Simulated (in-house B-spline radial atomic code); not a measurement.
# Fm⁹⁷⁺: ionisation energy by several methods

How far do functionals differ on the ionisation energy of Fm⁹⁷⁺? Each run solves Fm⁹⁷⁺ and then the next ion (1s2).

Program: in-house B-spline radial atomic code version 1. Level of theory: Dirac-Coulomb, several functionals; spherical all-electron atom at the radial basis limit. These are calculated values, not measurements, unless marked.

## (1) The system

| Quantity | Value |
| --- | --- |
| element | fermium (Z = 100) |
| charge | +97 |
| electrons | 3 |
| configuration | [He] 2s1 |
| nucleus | Fermi, rms radius 5.885 fm |

The outer shells:

[He] 2s1
```
[He] core
2s [↑ ]
```

The boxes only draw the filling; these runs are spin-restricted and spherical.

## (2) LDA (PW92)

Settings of the run:

```ini
Z = 100
electrons = 3.0
configuration = [He] 2s1
hamiltonian = dirac
method = lda,pw
spin_polarised = False
nucleus = fermi
rms_radius = 5.885171946257791
mass_number = 257
atomic_mass = 257.095105419
speed_of_light = 137.035999084
```

From the run's result record (rounded, not every field):

```text
{
  "status": "converged",
  "scf [iteration, energy, orbital gradient]": [
    [1, -13240.2167557, 11.0],
    [2, -13244.2639453, 0.114],
    [3, -13244.2641684, 0.0563],
    [4, -13244.2642231, 0.0279],
    [5, -13244.2642409, 0.000255],
    [6, -13244.2642409, 1.17e-08]
  ],
  "energy [hartree]": {"total": -13244.2642409, "kinetic": 19211.6574108, "nuclear": -32601.378329, "coulomb": 228.360900021, "xc": -82.9042227343},
  "breit [hartree]": {"gaunt": 18.24842, "retardation": -0.2515173, "frequency_dependence": 0.03442646},
  "qed [hartree]": {"self_energy": 40.1227, "uehling": -12.08768, "wichmann_kroll": 0.6986016},
  "recoil [hartree]": 0.02826012,
  "total_with_corrections [hartree]": -13197.471027,
  "orbitals [hartree, bohr; first row names the columns]": [
    ["name", "occ", "eps", "<r>", "<r^2>", "<1/r>", "r_max", "density_at_nucleus", "small_component", "breit_shift", "self_energy", "hyperfine_A/g_I (MHz)"],
    ["1s1/2", 2.0, -5780.6169, 0.011962, 0.00020342, 143.79, 0.0069103, 4099300.0, 0.15574, 17.018, 18.326, 695310000.0],
    ["2s1/2", 1.0, -1482.1712, 0.047669, 0.0027581, 38.686, 0.041537, 818780.0, 0.039855, 1.9587, 3.4704, 127320000.0]
  ],
  "sum_r [bohr^k]": {"-1": 326.2687, "1": 0.07159381, "2": 0.003164899},
  "density_at_nucleus [bohr^-3]": 9017325.0,
  "ionisation_energy [hartree]": 1490.16435,
  "ionisation_energy_with_corrections [hartree]": 1485.81713
}
```

It took 0.21 s on 1 thread, shared host.

The run also solves the next ion with the same method; the record keeps the difference, ionisation_energy.

## (3) BLYP, a GGA

The settings differ from step 2 so:

```diff
@@ -4,3 +4,3 @@
 hamiltonian = dirac
-method = lda,pw
+method = b88,lyp
 spin_polarised = False
```

Results of the run:

```text
{
  "status": "converged",
  "iterations": 6,
  "energy [hartree]": {"total": -13257.550146, "kinetic": 19240.8694462, "nuclear": -32630.6812471, "coulomb": 228.521183875, "xc": -96.2595289808},
  "breit [hartree]": {"gaunt": 18.27594, "retardation": -0.2518311, "frequency_dependence": 0.03447281},
  "qed [hartree]": {"self_energy": 40.20413, "uehling": -12.11731, "wichmann_kroll": 0.6998872},
  "recoil [hartree]": 0.02828846,
  "total_with_corrections [hartree]": -13210.6765601,
  "orbitals [hartree, bohr; first row names the columns]": [
    ["name", "occ", "eps", "<r>"],
    ["1s1/2", 2.0, -5785.48, 0.011954],
    ["2s1/2", 1.0, -1483.3187, 0.047645]
  ],
  "sum_r [bohr^k]": {"-1": 326.5629, "1": 0.07155344, "2": 0.003161826},
  "ionisation_energy [hartree]": 1491.45615,
  "ionisation_energy_with_corrections [hartree]": 1487.10096
}
```

Wall time 0.61 s (1 thread, shared host).

## (4) All methods side by side

| method | rung | total energy (hartree) | ΔSCF (eV) | with Breit, QED, recoil (eV) | −ε highest (eV) | corrected ΔSCF less tabulated (eV) |
| --- | --- | --- | --- | --- | --- | --- |
| LDA (PW92) | LDA | -13244.2642 | 40549.4 | 40431.1 | 40331.9 (2s1/2) | -51.1 |
| BLYP | GGA | -13257.5501 | 40584.6 | 40466.1 | 40363.2 (2s1/2) | -16.1 |

**Reading.** The tabulated ionisation energy is 40482.2 ± 1.1 eV (tabulated theoretical; NIST Atomic Spectra Database). BLYP comes nearest (-16.1 eV) and LDA (PW92) is farthest (-51.1 eV, 0.13 %). Open shells are averaged (over orientations, and over spins where the run is restricted), while tables refer to the lowest levels.

Members of this set that are not shown: 2 used exact exchange with fractional occupations of an open shell, which is unsound here.

Cost against accuracy (CPU time on one thread of a shared host; * marks runs that also wrote radial tables):

| method | CPU time | miss (eV) |
| --- | --- | --- |
| LDA (PW92) | 0.21 s | -51.1 |
| BLYP | 0.61 s | -16.1 |
